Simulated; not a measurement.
# AlN: one atom moved over a plane, part 2 of 2

Aim: for AlN, map the energy of atom 3 (N) over a plane.

DFT LDA, scalar-relativistic, plane waves, PAW.

## (9) Point p = 0.000, q = 0.600

The input, input.yaml:

```yaml
crystal:
  lattice:
    - [3.1110021516, 0.0, 0.0]
    - [-1.5555010758, 2.6942068945, 0.0]
    - [0.0, 0.0, 4.978]
  atoms:
    - { symbol: Al, position: [0.3333333333, 0.6666666667, 0.0] }
    - { symbol: Al, position: [0.6666666667, 0.3333333333, 0.5] }
    - { symbol: "N", position: [0.4446833565, 0.8893667129, 0.385] }
    - { symbol: "N", position: [0.6666666667, 0.3333333333, 0.885] }
basis:
  ecutwfc: 420
kpoints:
  mp_grid: { grid: [9, 9, 6] }
hamiltonian:
  xc: lda
scf:
  occupations: { method: gaussian, width: 0.05 }
output:
  forces: true
  stress: true
  eigenvalues: true
```

The log of the run (excerpt; [...] marks lines left out):

```text
Warning: RAYON_NUM_THREADS=1 ignored (pool sized by the plan → 1); use --threads N
[...]
Pseudopotentials: kind: paw
Pseudopotential: Al, paw, valence charge 3, recommended cutoff 420 eV (normal), Al.paw
Pseudopotential: N, paw, valence charge 5, recommended cutoff 420 eV (normal), N.paw
Functional definition: SPW92
[...]
Crystal: 4 atoms, lattice volume = 41.724 Å³
Basis set: ecut = 420 eV, 809 PW (Γ)
Bands: 12, of which v1, the nominal top of the filled ones, is band 8 counted from 1 (7 counted from 0)
Symmetry: 2 space group operations
Space group: Cm (ITA 8), of the structure as read, at distance tolerance 3.5e-5 Å
k-points: 140 of 486 (time reversal used)
[...]
SCF iter   1: F=—  HF=-1773.200650 eV  |F-HF|=—  |Δ(HF+E_count)|=         —  Δρ=8.30e-3  dr2=2.65e-2  ethr=1.77e-3  ⟨swp⟩=6.0  Hψ=11879  notcnv=0
[...]
SCF iter   6: F=-1773.193297 eV  HF=-1773.193297 eV  |F-HF|=4.79e-9  |Δ(HF+E_count)|=   7.24e-8  Δρ=8.06e-6  dr2=9.15e-9  ethr=6.25e-10  ⟨swp⟩=5.0  Hψ=8404  notcnv=0
[...]
SCF converged after 6 iterations
Free energy (F): -1773.193297 eV
[...]
E sigma→0 (E₀):  -1773.193297 eV
Fermi energy:    8.813420 eV
[...]
--- Forces (eV/Å), atoms counted from 1 ---
  atom   1  Al     0.00000000     0.87215118     0.79132020
  atom   2  Al     0.00000000    31.07017547    14.08608740
  atom   3  N     -0.00000000   -32.68422293   -14.46317086
  atom   4  N      0.00000000     0.74188565    -0.41422487
[...]
--- Stress (GPa, compression-positive) ---
      -11.350071       0.000000       0.000000
        0.000000     119.228327      62.591603
        0.000000      62.591624      23.833236
  P = ⅓ Tr σ = 43.9038 GPa (439.038 kbar)
--- Band table (eV; the first three rows and the last of 140) ---
  k-point 0: bands = ["-8.1850", "-5.9375", "0.7966", "5.5300", "6.1006", "6.3438", "6.7013", "7.0041", "10.6227", "13.2170", "15.8969", "17.5760"]
[...]
```

Wall time 7.7 s (1 thread of an Arm CPU, shared host); peak memory 0.37 GiB.

## (10) p = -0.600, q = -0.300

Changes to input.yaml since step 9:

```diff
@@ -8,3 +8,3 @@
     - { symbol: Al, position: [0.6666666667, 0.3333333333, 0.5] }
-    - { symbol: "N", position: [0.4446833565, 0.8893667129, 0.385] }
+    - { symbol: "N", position: [0.0847944243, 0.5553166435, 0.385] }
     - { symbol: "N", position: [0.6666666667, 0.3333333333, 0.885] }
```

The log of the run (excerpt; [...] marks lines left out):

```text
Warning: RAYON_NUM_THREADS=1 ignored (pool sized by the plan → 1); use --threads N
[...]
[... 4 set-up lines as earlier in the session ...]
[...]
Crystal: 4 atoms, lattice volume = 41.724 Å³
Basis set: ecut = 420 eV, 809 PW (Γ)
Bands: 12, of which v1, the nominal top of the filled ones, is band 8 counted from 1 (7 counted from 0)
[... 2 set-up lines as earlier in the session ...]
k-points: 244 of 486 (time reversal used)
[...]
SCF iter   1: F=—  HF=-1770.597317 eV  |F-HF|=—  |Δ(HF+E_count)|=         —  Δρ=9.74e-3  dr2=2.76e-2  ethr=1.77e-3  ⟨swp⟩=6.0  Hψ=20954  notcnv=0
[...]
SCF iter   6: F=-1770.591164 eV  HF=-1770.591164 eV  |F-HF|=1.82e-9  |Δ(HF+E_count)|=   2.04e-7  Δρ=9.79e-6  dr2=1.34e-8  ethr=6.25e-10  ⟨swp⟩=5.8  Hψ=15119  notcnv=0
[...]
SCF converged after 6 iterations
Free energy (F): -1770.591164 eV
[...]
E sigma→0 (E₀):  -1770.591164 eV
Fermi energy:    8.736163 eV
[...]
--- Forces (eV/Å), atoms counted from 1 ---
  atom   1  Al    -0.84133404    -0.39551948     0.91482969
  atom   2  Al   -35.11431893   -21.97567812    20.30165504
  atom   3  N     36.68177026    22.80614204   -20.72525694
  atom   4  N     -0.72613467    -0.43495455    -0.49121106
[...]
--- Stress (GPa, compression-positive) ---
      109.006490      75.243988     -72.000638
       75.243989      36.229544     -45.829595
      -72.000650     -45.829605      37.727285
  P = ⅓ Tr σ = 60.9878 GPa (609.878 kbar)
--- Band table (eV; the first three rows and the last of 244) ---
  k-point 0: bands = ["-8.1675", "-5.8806", "0.7903", "5.6916", "6.0487", "6.3412", "6.5957", "6.9468", "10.5256", "13.2042", "15.6865", "17.5884"]
[...]
```

Run time: 13 s. Hardware: 1 thread of an Arm CPU, shared host; peak memory 0.43 GiB.

## (11) p = -0.600, q = 0.300

Changes to input.yaml since step 10:

```diff
@@ -8,3 +8,3 @@
     - { symbol: Al, position: [0.6666666667, 0.3333333333, 0.5] }
-    - { symbol: "N", position: [0.0847944243, 0.5553166435, 0.385] }
+    - { symbol: "N", position: [0.1961444474, 0.7780166898, 0.385] }
     - { symbol: "N", position: [0.6666666667, 0.3333333333, 0.885] }
```

The log of the run (excerpt; [...] marks lines left out):

```text
Warning: RAYON_NUM_THREADS=1 ignored (pool sized by the plan → 1); use --threads N
[...]
[... 4 set-up lines as earlier in the session ...]
[...]
Crystal: 4 atoms, lattice volume = 41.724 Å³
Basis set: ecut = 420 eV, 809 PW (Γ)
Bands: 12, of which v1, the nominal top of the filled ones, is band 8 counted from 1 (7 counted from 0)
[... 2 set-up lines as earlier in the session ...]
k-points: 244 of 486 (time reversal used)
[...]
SCF iter   1: F=—  HF=-1777.990267 eV  |F-HF|=—  |Δ(HF+E_count)|=         —  Δρ=9.43e-3  dr2=4.26e-2  ethr=1.77e-3  ⟨swp⟩=5.6  Hψ=19492  notcnv=0
[...]
SCF iter   6: F=-1777.977078 eV  HF=-1777.977078 eV  |F-HF|=2.16e-9  |Δ(HF+E_count)|=   2.50e-8  Δρ=7.51e-6  dr2=1.27e-8  ethr=6.25e-10  ⟨swp⟩=5.0  Hψ=14452  notcnv=0
[...]
SCF converged after 6 iterations
Free energy (F): -1777.977078 eV
[...]
E sigma→0 (E₀):  -1777.977078 eV
Fermi energy:    9.037955 eV
[...]
--- Forces (eV/Å), atoms counted from 1 ---
  atom   1  Al    -0.92587398     0.47193365     0.65657372
  atom   2  Al    -2.52853168    -1.10384010     3.05825804
  atom   3  N      3.58506548     0.64265791    -3.41941798
  atom   4  N     -0.13065794    -0.01075231    -0.29542027
[...]
--- Stress (GPa, compression-positive) ---
        2.513138      21.841214      -0.328951
       21.841217      24.336311      -4.917972
       -0.328953      -4.917971      -0.219083
  P = ⅓ Tr σ = 8.8768 GPa (88.768 kbar)
--- Band table (eV; the first three rows and the last of 244) ---
  k-point 0: bands = ["-8.1685", "-5.9517", "0.8802", "5.1018", "6.1778", "6.5573", "6.8678", "7.7156", "10.3603", "13.2582", "16.3600", "17.1502"]
[...]
```

Wall time 13 s (1 thread of an Arm CPU, shared host); peak memory 0.43 GiB.

## (12) At p = -0.300, q = -0.600

Changes to input.yaml since step 11:

```diff
@@ -8,3 +8,3 @@
     - { symbol: Al, position: [0.6666666667, 0.3333333333, 0.5] }
-    - { symbol: "N", position: [0.1961444474, 0.7780166898, 0.385] }
+    - { symbol: "N", position: [0.1255513615, 0.4439666204, 0.385] }
     - { symbol: "N", position: [0.6666666667, 0.3333333333, 0.885] }
```

The log of the run (excerpt; [...] marks lines left out):

```text
[...]
SCF converged after 6 iterations
Free energy (F): -1775.483615 eV
[...]
E sigma→0 (E₀):  -1775.483615 eV
Fermi energy:    8.913648 eV
[...]
--- Forces (eV/Å), atoms counted from 1 ---
  atom   1  Al    -0.39653374    -0.94456628     0.75715495
  atom   2  Al   -19.34632688    -4.90474107     8.54777458
  atom   3  N     20.25635061     6.05407662    -8.93279150
  atom   4  N     -0.51348426    -0.20476262    -0.37213800
[...]
--- Stress (GPa, compression-positive) ---
       77.997309      18.884048     -39.577076
       18.884044      -6.952901      -5.344710
      -39.577084      -5.344713      11.934524
  P = ⅓ Tr σ = 27.6596 GPa (276.596 kbar)
--- Band table (eV; the first three rows and the last of 244) ---
  k-point 0: bands = ["-8.1808", "-5.9544", "0.8391", "5.2983", "6.1201", "6.4361", "6.8179", "7.4037", "10.4236", "13.2328", "16.0408", "17.3812"]
[...]
```

Run time: 13 s. Hardware: 1 thread of an Arm CPU, shared host; peak memory 0.43 GiB.

## (13) Point p = -0.300, q = 0.000

Changes to input.yaml since step 12:

```diff
@@ -8,3 +8,3 @@
     - { symbol: Al, position: [0.6666666667, 0.3333333333, 0.5] }
-    - { symbol: "N", position: [0.1255513615, 0.4439666204, 0.385] }
+    - { symbol: "N", position: [0.2369013846, 0.6666666667, 0.385] }
     - { symbol: "N", position: [0.6666666667, 0.3333333333, 0.885] }
```

The log of the run (excerpt; [...] marks lines left out):

```text
Warning: RAYON_NUM_THREADS=1 ignored (pool sized by the plan → 1); use --threads N
[...]
[... 4 set-up lines as earlier in the session ...]
[...]
Crystal: 4 atoms, lattice volume = 41.724 Å³
Basis set: ecut = 420 eV, 809 PW (Γ)
Bands: 12, of which v1, the nominal top of the filled ones, is band 8 counted from 1 (7 counted from 0)
[... 2 set-up lines as earlier in the session ...]
k-points: 244 of 486 (time reversal used)
[...]
SCF iter   1: F=—  HF=-1778.942374 eV  |F-HF|=—  |Δ(HF+E_count)|=         —  Δρ=9.23e-3  dr2=4.07e-2  ethr=1.77e-3  ⟨swp⟩=5.5  Hψ=19253  notcnv=0
[...]
SCF iter   6: F=-1778.929748 eV  HF=-1778.929748 eV  |F-HF|=3.06e-9  |Δ(HF+E_count)|=   1.79e-9  Δρ=2.25e-6  dr2=4.03e-9  ethr=1.22e-10  ⟨swp⟩=2.0  Hψ=9488  notcnv=0
[...]
SCF converged after 6 iterations
Free energy (F): -1778.929748 eV
[...]
E sigma→0 (E₀):  -1778.929748 eV
Fermi energy:    9.030677 eV
[...]
--- Forces (eV/Å), atoms counted from 1 ---
  atom   1  Al    -0.48303683     0.00504293     0.33882314
  atom   2  Al    -4.79738105    -2.48243290     1.62504370
  atom   3  N      5.50012114     2.55534654    -1.74645192
  atom   4  N     -0.21968578    -0.07795863    -0.21741046
[...]
--- Stress (GPa, compression-positive) ---
        6.789706      14.325580      -7.269881
       14.325583       2.208667      -5.222995
       -7.269881      -5.222995      -2.876863
  P = ⅓ Tr σ = 2.0405 GPa (20.405 kbar)
--- Band table (eV; the first three rows and the last of 244) ---
  k-point 0: bands = ["-8.1781", "-5.9631", "0.8389", "5.4937", "6.2096", "6.5173", "6.7325", "7.1119", "10.9495", "13.3484", "16.9421", "17.5372"]
[...]
```

Wall time 12 s (1 thread of an Arm CPU, shared host); peak memory 0.43 GiB.

## (14) Results of the scan

Energy above the undisturbed cell in eV/cell; points alike by symmetry are filled in, and a dash was not computed:

```csv
p \ q,-0.600,-0.300,0.000,0.300,0.600
-0.600,16.215,9.108,3.702,1.722,3.640
-0.300,4.216,–,0.769,–,–
0.000,1.473,–,0.000,–,6.506
0.300,4.216,–,0.769,–,–
0.600,16.215,9.108,3.702,1.722,3.640
```

Pressure in GPa:

```
 p \ q  -0.600  -0.300  0.000  0.300  0.600
-0.600   102.9    61.0   24.2    8.9   22.1
-0.300    27.7       –    2.0      –      –
 0.000     7.3       –   -4.3      –   43.9
 0.300    27.7       –    2.0      –      –
 0.600   102.9    61.0   24.2    8.9   22.1
```

Gap on the mesh in eV:

```csv
p \ q,-0.600,-0.300,0.000,0.300,0.600
-0.600,3.24,3.58,3.22,2.64,2.34
-0.300,3.02,–,3.84,–,–
0.000,2.84,–,4.18,–,3.62
0.300,3.02,–,3.84,–,–
0.600,3.24,3.58,3.22,2.64,2.34
```

## (15) Summary of results

This closing draws on all 2 parts.

| quantity | value |
| --- | --- |
| highest point | 16.215 eV/cell at (p, q) = (-0.600, -0.600) |
| lowest point away from the origin | 0.769 eV/cell at (-0.300, 0.000) |

What this shows: No computed point lies below the origin. The gap on the mesh runs from 2.34 to 4.18 eV over the map. Where forces pass 15 eV/Å atoms stand far too close, the PAW spheres overlap strongly and those numbers are rough.
